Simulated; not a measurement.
# Ca: other elements on the same sites, part 3 of 4

Aim: put other elements on the sites of Ca (Ca → Zn; Ca → Be), relax each crystal within the symmetry of the start, and see how size, gap and stability follow.

DFT PBE, scalar-relativistic, plane waves, PAW. Earlier steps stand in the parts before.

### 8 Rough relaxation on the coarse mesh (Be)

Input file input.yaml:

```yaml
crystal:
  lattice:
    - [2.6000500205, 0.0, 0.0]
    - [-1.3000250102, 2.2517093688, 0.0]
    - [0.0, 0.0, 8.5343740028]
  atoms:
    - { symbol: Be, position: [0.0, 0.0, 0.0] }
    - { symbol: Be, position: [0.3333333333, 0.6666666667, 0.25] }
    - { symbol: Be, position: [0.0, 0.0, 0.5] }
    - { symbol: Be, position: [0.6666666667, 0.3333333333, 0.75] }
basis:
  ecutwfc: 420
kpoints:
  mp_grid: { grid: [12, 12, 4] }
hamiltonian:
  xc: pbe
scf:
  occupations: { method: gaussian, width: 0.1 }
output:
  forces: true
  stress: true
  eigenvalues: true
relax:
  adjacent_minimum: "off"
  f_tol: 0.05
  max_steps: 60
  cell: { stress_tol: 0.5 }
```

Launch:

```bash
$ dft run input.yaml --threads 1 --pin off --max-ram 2560MiB --backend cpu --events-out ev --progress --plain --runs-dir out
```

The program printed:

```text
Warning: RAYON_NUM_THREADS=1 ignored (pool sized by the plan → 1); use --threads N
Engine: dft, aarch64-unknown-linux-gnu
Pseudopotentials: kind: paw
Pseudopotential: Be, paw, valence charge 2, recommended cutoff 420 eV (normal), Be.paw
Functional definition: PBE
  parameter kappa = 0.804
  parameter beta = 0.06672455060314922
  exchange = pbe_x(kappa = kappa, mu = beta*pi^2/3)
  correlation = pbe_c(beta = beta)
Crystal: 4 atoms, lattice volume = 49.965 Å³
Basis set: ecut = 420 eV, 1019 PW (Γ), exchange–correlation on 36×36×120 points (8 copies of the dense FFT grid, shifted against one another)
Bands: 8, of which v1, the nominal top of the filled ones, is band 4 counted from 1 (3 counted from 0)
Symmetry: 24 space group operations
Space group: P63/mmc (ITA 194), of the structure as read, at distance tolerance 3.7e-5 Å
k-points: 57 of 576
Non-local potential: Be, projectors of the file, l = 0: 2, l = 1: 2, l = 2: 1
PAW form: soft (Blöchl's): semilocal exchange-correlation on the pseudo side does not see the compensation charge
PAW one-centre angular grid: Be, 110 points (default); XC on 64 Gauss nodes
Initial density: superposition of atomic densities (neutral atoms: chi_scale 0, normalization atom), corrected by the library's trained network
Initial wavefunctions: pseudopotential atomic-orbital guess
Functional: x = pbe(κ = 0.804, μ = 0.2195149727645171), c = pbe(β = 0.06672455060314922)
SCF iter   1: F=—  HF=-368.871704 eV  |F-HF|=—  |Δ(HF+E_count)|=         —  Δρ=2.03e-3  dr2=1.93e-3  ethr=1.77e-3  ⟨swp⟩=5.0  Hψ=3289  notcnv=0
preconditioner: auto → none  [metal: Δε(μ)=0.069 eV  Ē_g=7.217 eV  σ=0.100 eV  W_gap=0.36  n_scr=4 (ndim 8)  ℏωp=14.9 eV  f_vac=0.000  D(μ)=0.56/eV (n_scr^D=2)  sad-step TF]
SCF iter   2: F=—  HF=-368.871681 eV  |F-HF|=—  |Δ(HF+E_count)|=   2.28e-5  Δρ=1.28e-3  dr2=7.81e-4  ethr=2.41e-5  ⟨swp⟩=1.0  Hψ=912  notcnv=0
SCF iter   3: F=—  HF=-368.871636 eV  |F-HF|=—  |Δ(HF+E_count)|=   4.46e-5  Δρ=4.50e-5  dr2=1.41e-6  ethr=9.76e-6  ⟨swp⟩=1.0  Hψ=455  notcnv=0
SCF iter   4: F=—  HF=-368.871636 eV  |F-HF|=—  |Δ(HF+E_count)|=   4.81e-7  Δρ=2.60e-5  dr2=1.25e-6  ethr=1.76e-8  ⟨swp⟩=2.2  Hψ=680  notcnv=0
iter 5 did not close the SCF: its close was put off for the readings that it lacked (scf_convergence_deferred on its scf_iter line)
SCF iter   5: F=-368.871636 eV  HF=-368.871636 eV  |F-HF|=1.83e-9  |Δ(HF+E_count)|=   3.53e-7  Δρ=3.10e-6  dr2=4.68e-9  ethr=1.56e-8  ⟨swp⟩=2.0  Hψ=616  notcnv=0
SCF iter   6: F=-368.871636 eV  HF=-368.871636 eV  |F-HF|=4.08e-11  |Δ(HF+E_count)|=   3.62e-9  Δρ=5.18e-7  dr2=7.99e-11  ethr=5.85e-11  ⟨swp⟩=1.4  Hψ=1386  notcnv=0
SCF 1 converged in 6 iterations: F = -368.871636 eV  dr2 = 7.99e-11
relax step   1: F+E_penalty+E_count = -368.87163564 eV  Δ(F+E_penalty+E_count) = +0.000e0 eV  max|allowed force component| = 1.388e-16 eV/Å  Δτ_max = 0.0000 Å  P = -25.605 GPa  Ω = 49.965 Å³  (6 SCF iters, dr2 threshold 1.00e-7 eV, accepted)
Crystal: 4 atoms, lattice volume = 43.544 Å³
Basis set: ecut = 420 eV, 825 PW (Γ), exchange–correlation on 36×36×120 points (8 copies of the dense FFT grid, shifted against one another)
Initial density: handed on by an earlier stage of this run
Initial wavefunctions: those handed on with the density
iter 1 solved again at ethr=3.56e-5 eV; its pass at ethr=3.10e-3 eV (dr2=2.85e-3 eV) is discarded
SCF iter   1: F=—  HF=-369.857769 eV  |F-HF|=—  |Δ(HF+E_count)|=         —  Δρ=2.98e-3  dr2=2.87e-3  ethr=3.56e-5  ⟨swp⟩=1.0  Hψ=3839  notcnv=0
preconditioner: auto → none  [metal: Δε(μ)=0.062 eV  Ē_g=7.975 eV  σ=0.100 eV  W_gap=0.34  n_scr=4 (ndim 8)  ℏωp=15.9 eV  f_vac=0.000  D(μ)=0.58/eV (n_scr^D=4)]
SCF iter   2: F=—  HF=-369.855504 eV  |F-HF|=—  |Δ(HF+E_count)|=   2.27e-3  Δρ=1.40e-3  dr2=6.08e-4  ethr=3.56e-5  ⟨swp⟩=1.0  Hψ=456  notcnv=0
SCF iter   3: F=—  HF=-369.854911 eV  |F-HF|=—  |Δ(HF+E_count)|=   5.93e-4  Δρ=6.81e-5  dr2=4.79e-6  ethr=7.60e-6  ⟨swp⟩=2.0  Hψ=691  notcnv=0
SCF iter   4: F=—  HF=-369.854884 eV  |F-HF|=—  |Δ(HF+E_count)|=   2.71e-5  Δρ=2.80e-5  dr2=1.21e-7  ethr=5.00e-9  ⟨swp⟩=5.6  Hψ=2385  notcnv=0
SCF iter   5: F=-369.854884 eV  HF=-369.854884 eV  |F-HF|=1.48e-9  |Δ(HF+E_count)|=   1.71e-8  Δρ=4.33e-6  dr2=2.70e-9  ethr=1.51e-9  ⟨swp⟩=1.3  Hψ=1406  notcnv=0
SCF 2 converged in 5 iterations: F = -369.854884 eV  dr2 = 2.70e-9
relax step   2: F+E_penalty+E_count = -369.85488404 eV  Δ(F+E_penalty+E_count) = -9.832e-1 eV  max|allowed force component| = 9.252e-17 eV/Å  Δτ_max = 0.0000 Å  P = -22.718 GPa  Ω = 43.544 Å³  energy of the carried Pulay correction = +8.044e-4 eV  (5 SCF iters, dr2 threshold 4.00e-7 eV, accepted)
Crystal: 4 atoms, lattice volume = 38.164 Å³
Basis set: ecut = 420 eV, 721 PW (Γ), exchange–correlation on 36×36×120 points (8 copies of the dense FFT grid, shifted against one another)
iter 1 solved again at ethr=3.60e-5 eV; its pass at ethr=3.10e-3 eV (dr2=2.88e-3 eV) is discarded
SCF iter   1: F=—  HF=-370.548474 eV  |F-HF|=—  |Δ(HF+E_count)|=         —  Δρ=3.31e-3  dr2=2.90e-3  ethr=3.60e-5  ⟨swp⟩=1.0  Hψ=3869  notcnv=0
preconditioner: auto → none  [metal: Δε(μ)=0.089 eV  Ē_g=8.773 eV  σ=0.100 eV  W_gap=0.44  n_scr=4 (ndim 8)  ℏωp=17.0 eV  f_vac=0.000  D(μ)=0.15/eV (n_scr^D=2)]
SCF iter   2: F=—  HF=-370.545963 eV  |F-HF|=—  |Δ(HF+E_count)|=   2.51e-3  Δρ=1.56e-3  dr2=6.11e-4  ethr=3.60e-5  ⟨swp⟩=1.0  Hψ=456  notcnv=0
SCF iter   3: F=—  HF=-370.545308 eV  |F-HF|=—  |Δ(HF+E_count)|=   6.55e-4  Δρ=1.13e-4  dr2=1.29e-5  ethr=7.63e-6  ⟨swp⟩=2.0  Hψ=689  notcnv=0
SCF iter   4: F=—  HF=-370.545295 eV  |F-HF|=—  |Δ(HF+E_count)|=   1.31e-5  Δρ=3.33e-5  dr2=1.37e-7  ethr=5.00e-9  ⟨swp⟩=3.6  Hψ=2218  notcnv=0
SCF iter   5: F=-370.545295 eV  HF=-370.545295 eV  |F-HF|=3.32e-10  |Δ(HF+E_count)|=   5.45e-9  Δρ=3.49e-6  dr2=2.15e-9  ethr=1.71e-9  ⟨swp⟩=1.4  Hψ=1406  notcnv=0
SCF 3 converged in 5 iterations: F = -370.545295 eV  dr2 = 2.15e-9
relax step   3: F+E_penalty+E_count = -370.54529504 eV  Δ(F+E_penalty+E_count) = -6.904e-1 eV  max|allowed force component| = 1.249e-16 eV/Å  Δτ_max = 0.0000 Å  P = -16.915 GPa  Ω = 38.164 Å³  energy of the carried Pulay correction = +1.570e-3 eV  (5 SCF iters, dr2 threshold 4.00e-7 eV, accepted)
Crystal: 4 atoms, lattice volume = 33.626 Å³
Basis set: ecut = 420 eV, 649 PW (Γ), exchange–correlation on 36×36×120 points (8 copies of the dense FFT grid, shifted against one another)
iter 1 solved again at ethr=3.14e-5 eV; its pass at ethr=3.10e-3 eV (dr2=2.51e-3 eV) is discarded
SCF iter   1: F=—  HF=-370.906075 eV  |F-HF|=—  |Δ(HF+E_count)|=         —  Δρ=3.51e-3  dr2=2.53e-3  ethr=3.14e-5  ⟨swp⟩=1.0  Hψ=3921  notcnv=0
preconditioner: auto → none  [insulator: Δε(μ)=0.407 eV  Ē_g=9.596 eV  σ=0.100 eV  W_gap=0.83  n_scr=4 (ndim 8)  ℏωp=18.1 eV  f_vac=0.000  D(μ)=0.15/eV (n_scr^D=2)  ε∞_Penn≈4.6]
SCF iter   2: F=—  HF=-370.903462 eV  |F-HF|=—  |Δ(HF+E_count)|=   2.61e-3  Δρ=1.67e-3  dr2=5.35e-4  ethr=3.14e-5  ⟨swp⟩=1.0  Hψ=456  notcnv=0
SCF iter   3: F=—  HF=-370.902778 eV  |F-HF|=—  |Δ(HF+E_count)|=   6.84e-4  Δρ=1.14e-4  dr2=9.70e-6  ethr=6.69e-6  ⟨swp⟩=2.0  Hψ=688  notcnv=0
SCF iter   4: F=—  HF=-370.902781 eV  |F-HF|=—  |Δ(HF+E_count)|=   3.18e-6  Δρ=3.34e-5  dr2=1.37e-7  ethr=5.00e-9  ⟨swp⟩=3.6  Hψ=2301  notcnv=0
SCF iter   5: F=-370.902781 eV  HF=-370.902781 eV  |F-HF|=1.81e-10  |Δ(HF+E_count)|=   1.16e-8  Δρ=3.22e-6  dr2=1.74e-9  ethr=1.71e-9  ⟨swp⟩=1.2  Hψ=1385  notcnv=0
SCF 4 converged in 5 iterations: F = -370.902781 eV  dr2 = 1.74e-9
relax step   4: F+E_penalty+E_count = -370.90278115 eV  Δ(F+E_penalty+E_count) = -3.575e-1 eV  max|allowed force component| = 3.331e-16 eV/Å  Δτ_max = 0.0000 Å  P = -6.808 GPa  Ω = 33.626 Å³  energy of the carried Pulay correction = +2.293e-3 eV  (5 SCF iters, dr2 threshold 4.00e-7 eV, accepted)
Crystal: 4 atoms, lattice volume = 31.457 Å³
Basis set: ecut = 420 eV, 613 PW (Γ), exchange–correlation on 36×36×120 points (8 copies of the dense FFT grid, shifted against one another)
iter 1 solved again at ethr=5.97e-6 eV; its pass at ethr=3.10e-3 eV (dr2=4.78e-4 eV) is discarded
SCF iter   1: F=—  HF=-370.949047 eV  |F-HF|=—  |Δ(HF+E_count)|=         —  Δρ=1.81e-3  dr2=4.82e-4  ethr=5.97e-6  ⟨swp⟩=1.1  Hψ=3870  notcnv=0
preconditioner: auto → none  [insulator: Δε(μ)=0.362 eV  Ē_g=10.057 eV  σ=0.100 eV  W_gap=0.83  n_scr=4 (ndim 8)  ℏωp=18.7 eV  f_vac=0.000  D(μ)=0.15/eV (n_scr^D=2)  ε∞_Penn≈4.5]
SCF iter   2: F=—  HF=-370.948388 eV  |F-HF|=—  |Δ(HF+E_count)|=   6.59e-4  Δρ=8.89e-4  dr2=1.09e-4  ethr=5.97e-6  ⟨swp⟩=1.0  Hψ=456  notcnv=0
SCF iter   3: F=—  HF=-370.948203 eV  |F-HF|=—  |Δ(HF+E_count)|=   1.85e-4  Δρ=6.39e-5  dr2=3.09e-6  ethr=1.37e-6  ⟨swp⟩=2.0  Hψ=688  notcnv=0
SCF iter   4: F=-370.948202 eV  HF=-370.948202 eV  |F-HF|=7.17e-9  |Δ(HF+E_count)|=   1.15e-6  Δρ=1.56e-5  dr2=3.12e-8  ethr=5.00e-9  ⟨swp⟩=5.1  Hψ=2374  notcnv=0
SCF 5 converged in 4 iterations: F = -370.948202 eV  dr2 = 3.12e-8
relax step   5: F+E_penalty+E_count = -370.94820215 eV  Δ(F+E_penalty+E_count) = -4.542e-2 eV  max|allowed force component| = 6.985e-16 eV/Å  Δτ_max = 0.0000 Å  P = +0.491 GPa  Ω = 31.457 Å³  energy of the carried Pulay correction = +2.664e-3 eV  (4 SCF iters, dr2 threshold 4.00e-7 eV, accepted)
Crystal: 4 atoms, lattice volume = 31.598 Å³
Basis set: ecut = 420 eV, 637 PW (Γ), exchange–correlation on 36×36×120 points (8 copies of the dense FFT grid, shifted against one another)
iter 1 solved again at ethr=4.77e-7 eV; its pass at ethr=3.10e-3 eV (dr2=3.82e-5 eV) is discarded
SCF iter   1: F=—  HF=-370.949467 eV  |F-HF|=—  |Δ(HF+E_count)|=         —  Δρ=4.23e-4  dr2=3.82e-5  ethr=4.77e-7  ⟨swp⟩=2.9  Hψ=3737  notcnv=0
preconditioner: auto → none  [insulator: Δε(μ)=0.380 eV  Ē_g=10.026 eV  σ=0.100 eV  W_gap=0.83  n_scr=4 (ndim 8)  ℏωp=18.7 eV  f_vac=0.000  D(μ)=0.15/eV (n_scr^D=2)  ε∞_Penn≈4.5]
SCF iter   2: F=—  HF=-370.949462 eV  |F-HF|=—  |Δ(HF+E_count)|=   5.65e-6  Δρ=2.04e-4  dr2=8.72e-6  ethr=4.77e-7  ⟨swp⟩=1.0  Hψ=456  notcnv=0
SCF iter   3: F=-370.949460 eV  HF=-370.949460 eV  |F-HF|=1.40e-9  |Δ(HF+E_count)|=   1.61e-6  Δρ=3.51e-6  dr2=3.56e-9  ethr=5.00e-9  ⟨swp⟩=3.1  Hψ=1602  notcnv=0
SCF 6 converged in 3 iterations: F = -370.949460 eV  dr2 = 3.56e-9
relax step   6: F+E_penalty+E_count = -370.94945990 eV  Δ(F+E_penalty+E_count) = -1.258e-3 eV  max|allowed force component| = 1.018e-16 eV/Å  Δτ_max = 0.0000 Å  P = -0.019 GPa  Ω = 31.598 Å³  energy of the carried Pulay correction = +2.640e-3 eV  (3 SCF iters, dr2 threshold 4.00e-7 eV, accepted)
Basis set: ecut = 420 eV, 637 PW (Γ), exchange–correlation on 32×32×100 points (8 copies of the dense FFT grid, shifted against one another)
Initial wavefunctions: pseudopotential atomic-orbital guess (no wavefunctions were taken with the density)
iter 1 solved again at ethr=4.70e-9 eV; its pass at ethr=3.10e-3 eV (dr2=3.76e-7 eV) is discarded
SCF iter   1: F=—  HF=-370.948540 eV  |F-HF|=—  |Δ(HF+E_count)|=         —  Δρ=1.14e-4  dr2=3.87e-7  ethr=4.70e-9  ⟨swp⟩=3.0  Hψ=4613  notcnv=0
SCF iter   2: F=—  HF=-370.948570 eV  |F-HF|=—  |Δ(HF+E_count)|=   3.08e-5  Δρ=5.75e-5  dr2=9.71e-8  ethr=4.70e-9  ⟨swp⟩=2.5  Hψ=689  notcnv=0
SCF iter   3: F=-370.948571 eV  HF=-370.948571 eV  |F-HF|=7.49e-10  |Δ(HF+E_count)|=   8.08e-7  Δρ=1.75e-6  dr2=1.36e-9  ethr=5.00e-11  ⟨swp⟩=2.5  Hψ=1685  notcnv=0
SCF 7 converged in 3 iterations: F = -370.948571 eV  dr2 = 1.36e-9
relax step   7: F+E_penalty+E_count = -370.94857122 eV  Δ(F+E_penalty+E_count) = +8.887e-4 eV  max|allowed force component| = 1.018e-16 eV/Å  Δτ_max = 0.0000 Å  P = -0.045 GPa  Ω = 31.598 Å³  stress off target by 4.20e-1 GPa  SCF on the basis re-selected at this cell (its energy is not comparable with the rows above)  (3 SCF iters)
basis re-selected at this cell: Δ(F+E_penalty+E_count) = +8.887e-4 eV, ΔP = -0.026 GPa vs the last step (what re-selecting the basis moved, of the pressure what is left beyond the Pulay correction that the steps carried, after the strain that the cell walked since its last selection, with what the two solves' SCF thresholds leave and, on support functions, any second-order correction that the steps lacked; it is no measure of the basis error at this ecutwfc). The dense FFT grid was sized anew with the basis: this SCF ran on 16×16×50 points, the steps before it on 18×18×60, so part of this shift can come from that change (see relax.cell in the input reference). This SCF's stress stands 4.20e-1 GPa from its target on what of the cell is left free (relax.cell.stress_tol is 5.00e-1 GPa) and its largest allowed force component is 1.02e-16 eV/Å (relax.f_tol is 5.00e-2 eV/Å): within both
SCF converged after 3 iterations
Free energy (F): -370.948571 eV
Harris-Foulkes:  -370.948571 eV  (|F-HF|=7.49e-10)
Internal energy: -370.947834 eV  (E = F + TS)
E sigma→0 (E₀):  -370.948203 eV
Entropy (-TS):   -0.000737 eV (-0.184 meV/atom)
Fermi energy:    8.401161 eV
--- Per-component energies (eV) ---
  E_band       = 24.704751
  E_kinetic    = 84.370650
  E_local      = 11.445301  (includes V_loc(G=0)·N_el)
  E_nonlocal   = 17.631988
  E_hartree    = 0.131956
  E_xc         = -79.202233
  E_vxc        = -83.319299  (∫ρ·V_xc dr)
  E_paw        = -238.279125  (= ΣΔE_a)
  E_vpaw       = -5.687799  (= ΣTr[D̂ρ^β])
  E_aug_tail   = -0.000003  (compensation charges beyond the density's cutoff)
  E_ewald      = -167.046368
  E_smearing   = -0.000737  (= −TS)
  E_closure    = -0.000000  (closes the sum)
  Σ components = -370.948571   (vs F -370.948571, Δ=0.00e0)
--- Forces (eV/Å), atoms counted from 1 ---
  atom   1  Be     0.00000000     0.00000000    -0.00000000
  atom   2  Be    -0.00000000     0.00000000    -0.00000000
  atom   3  Be     0.00000000    -0.00000000     0.00000000
  atom   4  Be     0.00000000     0.00000000     0.00000000
  max |Σ_I F_I| component: 3.70e-17 eV/Å
--- Stress (GPa, compression-positive) ---
        0.142098       0.000000      -0.000000
        0.000000       0.142098      -0.000000
       -0.000000      -0.000000      -0.419523
  P = ⅓ Tr σ = -0.0451 GPa (-0.451 kbar)
--- Band table (eV; the first three rows and the last of 57) ---
  k-point 0: bands = ["-3.2205", "-1.0986", "-1.0832", "3.5755", "9.0495", "18.5004", "18.5032", "24.4757"]
  k-point 1: bands = ["-3.0871", "-2.0200", "0.0856", "2.8471", "10.0879", "15.2819", "21.8907", "24.5716"]
  k-point 2: bands = ["-2.6867", "-2.6867", "1.4592", "1.4592", "12.3983", "12.3983", "24.8457", "24.8457"]
  k-point 56: bands = ["6.1499", "6.1499", "7.1365", "7.1365", "7.7456", "7.7456", "10.6843", "10.6843"]
--- Relaxed structure (6 steps of the walk, 6 accepted, 1 SCFs on fresh bases) ---
  F+E_penalty+E_count = -370.94857122 eV   max|allowed force component| = 1.018e-16 eV/Å   (the final SCF, on the basis selected at the relaxed cell)
  cell:  # Å, volume = 31.5975 Å³
    - [2.2539412754030828, -2.502484838087101e-11, 3.625509254307139e-34]
    - [-1.1269706376798692, 1.9519704031498795, -1.8127546271187095e-34]
    - [-1.1900329487258887e-33, 0.0, 7.181863336960201]
  atoms:
    - { symbol: Be, position: [1.0927587023688323e-34, -1.4255317693414525e-34, 1.323445240308818e-34] }
    - { symbol: Be, position: [0.33333333333333326, 0.6666666666666666, 0.25] }
    - { symbol: Be, position: [-3.927441546502591e-34, 1.4968083577728836e-34, 0.5] }
    - { symbol: Be, position: [0.6666666666666667, 0.3333333333333333, 0.75] }
```

It took 7.8 s on 1 thread of Arm Neoverse V2, shared host; peak memory 0.3 GiB.

Step by step:

| step | E - E(step 1) (eV/cell) | largest force component (eV/Å) | pressure (GPa) | volume (Å³) |
| --- | --- | --- | --- | --- |
| 1 | 0.0000 | 0.0000 | -25.61 | 49.96 |
| 2 | -0.9832 | 0.0000 | -22.72 | 43.54 |
| 3 | -1.6737 | 0.0000 | -16.92 | 38.16 |
| 4 | -2.0311 | 0.0000 | -6.81 | 33.63 |
| 5 | -2.0766 | 0.0000 | 0.49 | 31.46 |
| 6 | -2.0778 | 0.0000 | -0.02 | 31.60 |
| 7 | -2.0769 | 0.0000 | -0.05 | 31.60 |

Step 1 is the start. Step 7 repeats the geometry before it on a plane-wave basis chosen anew for that cell, so its energy need not be comparable with the rows above.

|  | before | after | change |
| --- | --- | --- | --- |
| a (Å) | 2.600 | 2.254 | -13.3 % |
| b (Å) | 2.600 | 2.254 | -13.3 % |
| c (Å) | 8.534 | 7.182 | -15.8 % |
| volume (Å³/atom) | 12.49 | 7.90 | -36.8 % |
| shortest distance (Å) | 2.600 | 2.217 | -14.7 % |
| space group (0.01 Å) | P6_3/mmc | P6_3/mmc | same |

Forces and stress were held to the start's 24 operations: a distortion of lower symmetry was not tested.

### 9 Full relaxation (Be)

input.yaml: that of step 8 with these lines changed.

```diff
@@ -2,5 +2,5 @@
   lattice:
-    - [2.6000500205, 0.0, 0.0]
-    - [-1.3000250102, 2.2517093688, 0.0]
-    - [0.0, 0.0, 8.5343740028]
+    - [2.2539412754, 0.0, 0.0]
+    - [-1.1269706377, 1.9519704031, 0.0]
+    - [0.0, 0.0, 7.181863337]
   atoms:
@@ -13,3 +13,3 @@
 kpoints:
-  mp_grid: { grid: [12, 12, 4] }
+  mp_grid: { grid: [24, 24, 6] }
 hamiltonian:
@@ -24,4 +24,4 @@
   adjacent_minimum: "off"
-  f_tol: 0.05
+  f_tol: 0.01
   max_steps: 60
-  cell: { stress_tol: 0.5 }
+  cell: { stress_tol: 0.1 }
```

Launch:

```bash
$ dft run input.yaml --threads 1 --pin off --max-ram 2560MiB --backend cpu --events-out ev --progress --plain --runs-dir out
```

The program printed (excerpt; [...] marks lines left out):

```text
Warning: RAYON_NUM_THREADS=1 ignored (pool sized by the plan → 1); use --threads N
[...]
Pseudopotentials: kind: paw
Pseudopotential: Be, paw, valence charge 2, recommended cutoff 420 eV (normal), Be.paw
Functional definition: PBE
[...]
Crystal: 4 atoms, lattice volume = 31.598 Å³
Basis set: ecut = 420 eV, 637 PW (Γ), exchange–correlation on 32×32×100 points (8 copies of the dense FFT grid, shifted against one another)
[...]
  cell:  # Å, volume = 31.6007 Å³
    - [2.254566246283173, 0.0, 0.0]
    - [-1.1272831231415865, 1.952511643796151, 0.0]
    - [0.0, 0.0, 7.178608601979645]
  atoms:
    - { symbol: Be, position: [2.935574325411077e-34, -8.222161656547473e-35, 3.491741855953689e-38] }
    - { symbol: Be, position: [0.3333333333333333, 0.6666666666666667, 0.25] }
    - { symbol: Be, position: [2.935574325411077e-34, -8.222161656547473e-35, 0.5] }
    - { symbol: Be, position: [0.6666666666666667, 0.3333333333333333, 0.7500000000000001] }
```

It took 9.2 s on 1 thread of Arm Neoverse V2, shared host; peak memory 0.35 GiB.

Relaxation path:

```csv
step,E - E(step 1) (eV/cell),largest force component (eV/Å),pressure (GPa),volume (Å³)
1,0.0000,0.0000,0.02,31.60
2,0.0000,0.0000,0.01,31.60
3,0.0000,0.0000,0.01,31.60
```

Step 1 is the start. Step 3 repeats the geometry before it on a plane-wave basis chosen anew for that cell, so its energy need not be comparable with the rows above.

|  | before | after | change |
| --- | --- | --- | --- |
| a (Å) | 2.254 | 2.255 | 0.0 % |
| b (Å) | 2.254 | 2.255 | 0.0 % |
| c (Å) | 7.182 | 7.179 | 0.0 % |
| volume (Å³/atom) | 7.90 | 7.90 | 0.0 % |
| shortest distance (Å) | 2.217 | 2.217 | 0.0 % |
| space group (0.01 Å) | P6_3/mmc | P6_3/mmc | same |

Forces and stress were held to the start's 24 operations: a distortion of lower symmetry was not tested.

### 10 The same system, input altered

Input file input.yaml:

```yaml
crystal:
  lattice:
    - [2.2545662463, 0.0, 0.0]
    - [-1.1272831231, 1.9525116438, 0.0]
    - [0.0, 0.0, 7.178608602]
  atoms:
    - { symbol: Be, position: [0.0, 0.0, 0.0] }
    - { symbol: Be, position: [0.3333333333, 0.6666666667, 0.25] }
    - { symbol: Be, position: [0.0, 0.0, 0.5] }
    - { symbol: Be, position: [0.6666666667, 0.3333333333, 0.75] }
basis:
  ecutwfc: 420
kpoints:
  mp_grid: { grid: [24, 24, 6] }
hamiltonian:
  xc: pbe
scf:
  occupations: { method: gaussian, width: 0.1 }
  max_iter: 80
output:
  forces: true
  eigenvalues: true
  stress: true
magnetization:
  spin_polarized: true
  initial_magnetization: 15
```

Launch:

```bash
$ dft run input.yaml --threads 1 --pin off --max-ram 2560MiB --backend cpu --events-out ev --progress --plain --runs-dir out
```

The program printed (excerpt; [...] marks lines left out):

```text
Warning: RAYON_NUM_THREADS=1 ignored (pool sized by the plan → 1); use --threads N
[...]
Pseudopotentials: kind: paw
Pseudopotential: Be, paw, valence charge 2, recommended cutoff 420 eV (normal), Be.paw
Functional definition: PBE
[...]
Crystal: 4 atoms, lattice volume = 31.601 Å³
Basis set: ecut = 420 eV, 635 PW (Γ), exchange–correlation on 32×32×96 points (8 copies of the dense FFT grid, shifted against one another)
Bands: 16, of which v1, the nominal top of the filled ones, is band 4 counted from 1 (3 counted from 0)
Symmetry: 24 space group operations
[...]
WARN: the starting moments were not kept: the SCF closed with an absolute magnetisation of 1.2e-6 μB, where they sum to 15 μB in size (4 sites). That is at most 0.1 of that sum. Measured as dr2_m measures the in/out step, that magnetisation stands 1.8e-13 eV from none, at or under the [...]
  atom   1  Be     0.00000000     0.00000000    -0.00000000
  atom   2  Be     0.00000000    -0.00000000    -0.00000000
  atom   3  Be    -0.00000000     0.00000000     0.00000000
  atom   4  Be     0.00000000     0.00000000     0.00000000
[...]
--- Stress (GPa, compression-positive) ---
        0.014778       0.000000       0.000000
       -0.000000       0.014778       0.000000
        0.000000       0.000000      -0.000711
  P = ⅓ Tr σ = 0.0096 GPa (0.096 kbar)
--- Band table (eV; the first three rows and the last of 488) ---
  k-point 0 ↑: bands = ["-3.2209", "-1.1044", "-1.0741", "3.5818", "9.0604", "18.5205", "18.5222", "24.4580", "24.4580", "25.6249", "25.6249", "25.9467", "25.9467", "27.4695", "27.4695", "28.6776"]
[...]
```

Run time: 15 s. Hardware: 1 thread of Arm Neoverse V2, shared host; peak memory 0.42 GiB.

(Continued in part 4 of 4.)
